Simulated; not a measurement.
# Tc: stress in a strained cell

Tc is deformed so: zz strain of +1 %. What stress and forces result, by LAPW, PAW and all-electron datasets made for the crystal?

Method: DFT PBEsol, scalar-relativistic.

**1. The starting structure**

It takes space group Fm-3m (No. 225, cubic). The conventional cell has a = 3.900 Å, b = 3.900 Å, c = 3.900 Å, α = 90.00°, β = 90.00°, γ = 90.00°. Around Tc (site symmetry m-3m) lie 12 Tc at 2.76 Å.

As a file:

```xyz
1
Lattice="0.0000 1.9500 1.9500 1.9500 0.0000 1.9500 1.9500 1.9500 0.0000" Properties=species:S:1:pos:R:3 pbc="T T T"
Tc    0.0000    0.0000    0.0000
```

**2. After the deformation**

Space group Fm-3m before, I4/mmm after.

**3. LAPW, all electrons**

input.yaml reads:

```yaml
crystal:
  lattice:
    - [0.0, 1.95, 1.9695]
    - [1.95, 0.0, 1.9695]
    - [1.95, 1.95, 0.0]
  atoms:
    - { symbol: Tc, position: [0.0, 0.0, 0.0] }
kpoints:
  mp_grid: { grid: [18, 18, 18] }
  band_path:
    path:
      - [0.0, 0.0, 0.0]
      - [0.0, 0.5, 0.5]
      - [0.25, 0.75, 0.5]
      - [0.0, 0.5, 0.0]
      - [0.0, 0.0, 0.0]
      - [0.5, 0.5, 0.0]
      - [0.3725370062, 0.6274629938, 0.0]
      - [-0.3725370062, 0.3725370062, 0.0]
      - [0.0, 0.0, 0.0]
    npoints: 5
scf:
  occupations: { method: fermi_dirac, width: 0.03 }
hamiltonian:
  xc: pbesol
  pseudopotentials: { kind: all_electron, lapw: { basis_error: 0.00025 } }
output:
  forces: true
  stress: true
  eigenvalues: true
```

The run is started by

```console
dft run input.yaml --threads 1 --pin off --max-ram 3072MiB --backend cpu --events-out ev --progress --plain --runs-dir out
```

Output (excerpt; [...] marks lines left out):

```text
LAPW: plane waves up to 8.705 Å⁻¹, error target 2.5e-4 eV per atom; small_component_spin mean_spin; Tc in spheres of 1.379 Å, 31 of its electrons in bands, Dirac shells []
[...]
Pseudopotentials: kind: all_electron
Pseudopotential: Tc, LAPW, valence charge 31, Koelling and Harmon's equation, gaussian nucleus
Functional definition: PBEsol
[...]
Crystal: 1 atoms, lattice volume = 14.978 Å³
Basis set: ecut = 288.7014487773758 eV, 169 PW (Γ), exchange–correlation at level 2
Bands: 20, of which v1, the nominal top of the filled ones, is band 16 counted from 1 (15 counted from 0)
Symmetry: 16 space group operations
Space group: I4/mmm (ITA 139), of the structure as read, at distance tolerance 2.5e-5 Å
k-points: 480 of 5832
[...]
SCF iter   1: F=—  HF=-116566.100991 eV  |F-HF|=—  |Δ(HF+E_count)|=         —  Δρ=2.40e-2  dr2=4.07e-2  ethr=1.30e-4  ⟨swp⟩=3.0  Hψ=61495  notcnv=0
[...]
the basis was enlarged: its passes take 683.1 KiB over the memory plan, 1 of 1 planned eigensolver slots
[...]
SCF iter   6: F=-116565.920404 eV  HF=-116565.920404 eV  |F-HF|=7.42e-10  |Δ(HF+E_count)|=   8.97e-8  Δρ=6.46e-6  dr2=3.51e-9  ethr=3.93e-9  ⟨swp⟩=2.0  Hψ=27201  notcnv=0
[...]
NSCF: frozen V_eff on 41 k-points
SCF converged after 6 iterations
Free energy (F): -116565.920404 eV
[...]
E sigma→0 (E₀):  -116565.918846 eV
Entropy (-TS):   -0.003117 eV (-3.117 meV/atom)
Fermi energy:    23.432975 eV
[...]
--- Forces (eV/Å), atoms counted from 1 ---
  atom   1  Tc    -0.00000000     0.00000000     0.00000000
[...]
--- Stress (GPa, compression-positive) ---
      -16.960224       0.000000       0.000000
        0.000000     -16.960224      -0.000000
        0.000000      -0.000000     -19.023790
  P = ⅓ Tr σ = -17.6481 GPa (-176.481 kbar)
--- Band table (eV; the first three rows and the last of 480) ---
  k-point 0: bands = ["-385.4169", "-385.4169", "-385.4159", "-219.7560", "-219.7545", "-219.7396", "-219.7396", "-219.7396", "-43.4403", "-14.8668", "-14.8619", "-14.8619", "16.0955", "21.6735", "21.7941", "21.7941", "24.1437", "24.2974", "37.3083", "42.3351"]
[...]
```

It took 25 s on 1 thread of Intel Xeon 6975P-C (Granite Rapids), shared host; peak memory 0.74 GiB.

In short: pressure -17.65 GPa; no gap.

**4. PAW on the default files**

input.yaml reads:

```yaml
crystal:
  lattice:
    - [0.0, 1.95, 1.9695]
    - [1.95, 0.0, 1.9695]
    - [1.95, 1.95, 0.0]
  atoms:
    - { symbol: Tc, position: [0.0, 0.0, 0.0] }
kpoints:
  mp_grid: { grid: [18, 18, 18] }
scf:
  occupations: { method: fermi_dirac, width: 0.03 }
hamiltonian:
  xc: pbesol
  pseudopotentials: { kind: paw }
output:
  forces: true
  stress: true
  eigenvalues: true
  efg: { contact_densities: true }
```

The run is started by

```console
dft run input.yaml --threads 1 --pin off --max-ram 3072MiB --backend cpu --events-out ev --progress --plain --runs-dir out
```

Output (excerpt; [...] marks lines left out):

```text
Tc: output.efg is read without spin–orbit coupling, which moves field gradients at and beside such atoms by some per cent and up to a factor of two; PAW files take it under magnetization.noncollinear and magnetization.spin_orbit
[...]
Pseudopotentials: kind: paw
Pseudopotential: Tc, paw, valence charge 15, recommended cutoff 500 eV (normal)
[... 1 set-up line as earlier in the session ...]
[...]
Crystal: 1 atoms, lattice volume = 14.978 Å³
Basis set: ecut = 500 eV, 363 PW (Γ), exchange–correlation on 48×48×48 points (8 copies of the dense FFT grid, shifted against one another)
Bands: 12, of which v1, the nominal top of the filled ones, is band 8 counted from 1 (7 counted from 0)
[... 2 set-up lines as earlier in the session ...]
k-points: 480 of 5832
[...]
SCF converged after 6 iterations
Free energy (F): -5337.560395 eV
[...]
E sigma→0 (E₀):  -5337.558836 eV
Entropy (-TS):   -0.003119 eV (-3.119 meV/atom)
Fermi energy:    21.194407 eV
[...]
--- Forces (eV/Å), atoms counted from 1 ---
  atom   1  Tc    -0.00000000     0.00000000     0.00000000
[...]
--- Stress (GPa, compression-positive) ---
      -16.947412       0.000000       0.000000
        0.000000     -16.947412       0.000000
        0.000000       0.000000     -19.009369
  P = ⅓ Tr σ = -17.6347 GPa (-176.347 kbar)
--- PAW observables at the nuclei: V_zz in 10²¹ V/m², potentials from the cell's mean, atoms counted from 1 ---
  atom   1  Tc V_zz =    -0.119924   η = 0.0000   by run symmetry: allowed
            electrostatic potential = -6584.306944 V   contact ρ = 681485.943386 e/Å³
--- Band table (eV; the first three rows and the last of 480) ---
  k-point 0: bands = ["-45.6788", "-17.1036", "-17.0987", "-17.0987", "13.8574", "19.4351", "19.5556", "19.5556", "21.9049", "22.0586", "35.0709", "40.0979"]
[...]
```

It took 3.3 s on 1 thread of Intel Xeon 6975P-C (Granite Rapids), shared host; peak memory 0.41 GiB.

In short: pressure -17.63 GPa; no gap; Vzz Tc -0.12 (η = 0.00) (10²¹ V/m²).

**5. All-electron PAW on datasets made for the crystal**

Changes to input.yaml since step 4:

```diff
@@ -13,3 +13,3 @@
   xc: pbesol
-  pseudopotentials: { kind: paw }
+  pseudopotentials: { kind: all_electron, datasets: crystal }
 output:
```

The run is started by

```console
dft run input.yaml --threads 1 --pin off --max-ram 3072MiB --backend cpu --events-out ev --progress --plain --runs-dir out
```

Output (excerpt; [...] marks lines left out):

```text
[...]
Tc: output.efg is read without spin–orbit coupling, which moves field gradients at and beside such atoms by some per cent and up to a factor of two; PAW files take it under magnetization.noncollinear and magnetization.spin_orbit
[...]
[... 1 set-up line as earlier in the session ...]
Pseudopotential: Tc, paw, valence charge 15, recommended cutoff 300 eV (normal), Koelling and Harmon's equation, gaussian nucleus
[... 1 set-up line as earlier in the session ...]
[...]
Crystal: 1 atoms, lattice volume = 14.978 Å³
Basis set: ecut = 300 eV, 169 PW (Γ), exchange–correlation on 32×32×32 points (8 copies of the dense FFT grid, shifted against one another)
Bands: 8, of which v1, the nominal top of the filled ones, is band 4 counted from 1 (3 counted from 0)
[... 2 set-up lines as earlier in the session ...]
k-points: 480 of 5832
[...]
Fermi energy:    23.432972 eV
[...]
  The terms above E_closure are by the made datasets' own strengths, without shells solved beside the bands.
--- Forces (eV/Å), atoms counted from 1 ---
  atom   1  Tc    -0.00000000    -0.00000000     0.00000000
[...]
--- Stress (GPa, compression-positive) ---
      -16.954289       0.000000       0.000000
        0.000000     -16.954289       0.000000
        0.000000       0.000000     -19.017975
  P = ⅓ Tr σ = -17.6422 GPa (-176.422 kbar)
  It holds what live shells' own plane waves past their cutoff add
--- PAW observables at the nuclei: V_zz in 10²¹ V/m², potentials from the cell's mean, atoms counted from 1 ---
  atom   1  Tc V_zz =    -0.108491   η = 0.0000   by run symmetry: allowed
            electrostatic potential = -6579.774598 V   contact ρ = 654282.818941 e/Å³
--- Band table (eV; the first three rows and the last of 480) ---
  k-point 0: bands = ["16.0955", "21.6735", "21.7941", "21.7941", "24.1438", "24.2974"]
[...]
```

Run time: 8.9 s. Hardware: 1 thread of Intel Xeon 6975P-C (Granite Rapids), shared host; peak memory 0.57 GiB.

Read from it: pressure -17.64 GPa; no gap; Vzz Tc -0.11 (η = 0.00) (10²¹ V/m²).

**6. Side by side**

Stress (GPa, compression positive):

```
          method      xx      yy      zz    yz    xz    xy
            LAPW  -16.96  -16.96  -19.02  0.00  0.00  0.00
             PAW  -16.95  -16.95  -19.01  0.00  0.00  0.00
crystal datasets  -16.95  -16.95  -19.02  0.00  0.00  0.00
```

| method | pressure (GPa) | Vzz Tc (10²¹ V/m²) | SCF cycles, all passes |
| --- | --- | --- | --- |
| LAPW | -17.65 | – | 6 |
| PAW | -17.63 | -0.12 | 6 |
| crystal datasets | -17.64 | -0.11 | 6 |

**7. What came out**

| quantity | value |
| --- | --- |
| pressure | LAPW -17.65, PAW -17.63, crystal datasets -17.64 GPa |
| largest shear or deviatoric stress (LAPW) | 1.38 GPa |

The largest part of the stress beyond the pressure is 1.38 GPa in size, in the zz component. No run of the undeformed cell stands beside it, so the pressure holds what the given cell had before the change. PAW: stress within 0.01 GPa of LAPW. Crystal datasets: stress within 0.01 GPa of LAPW.
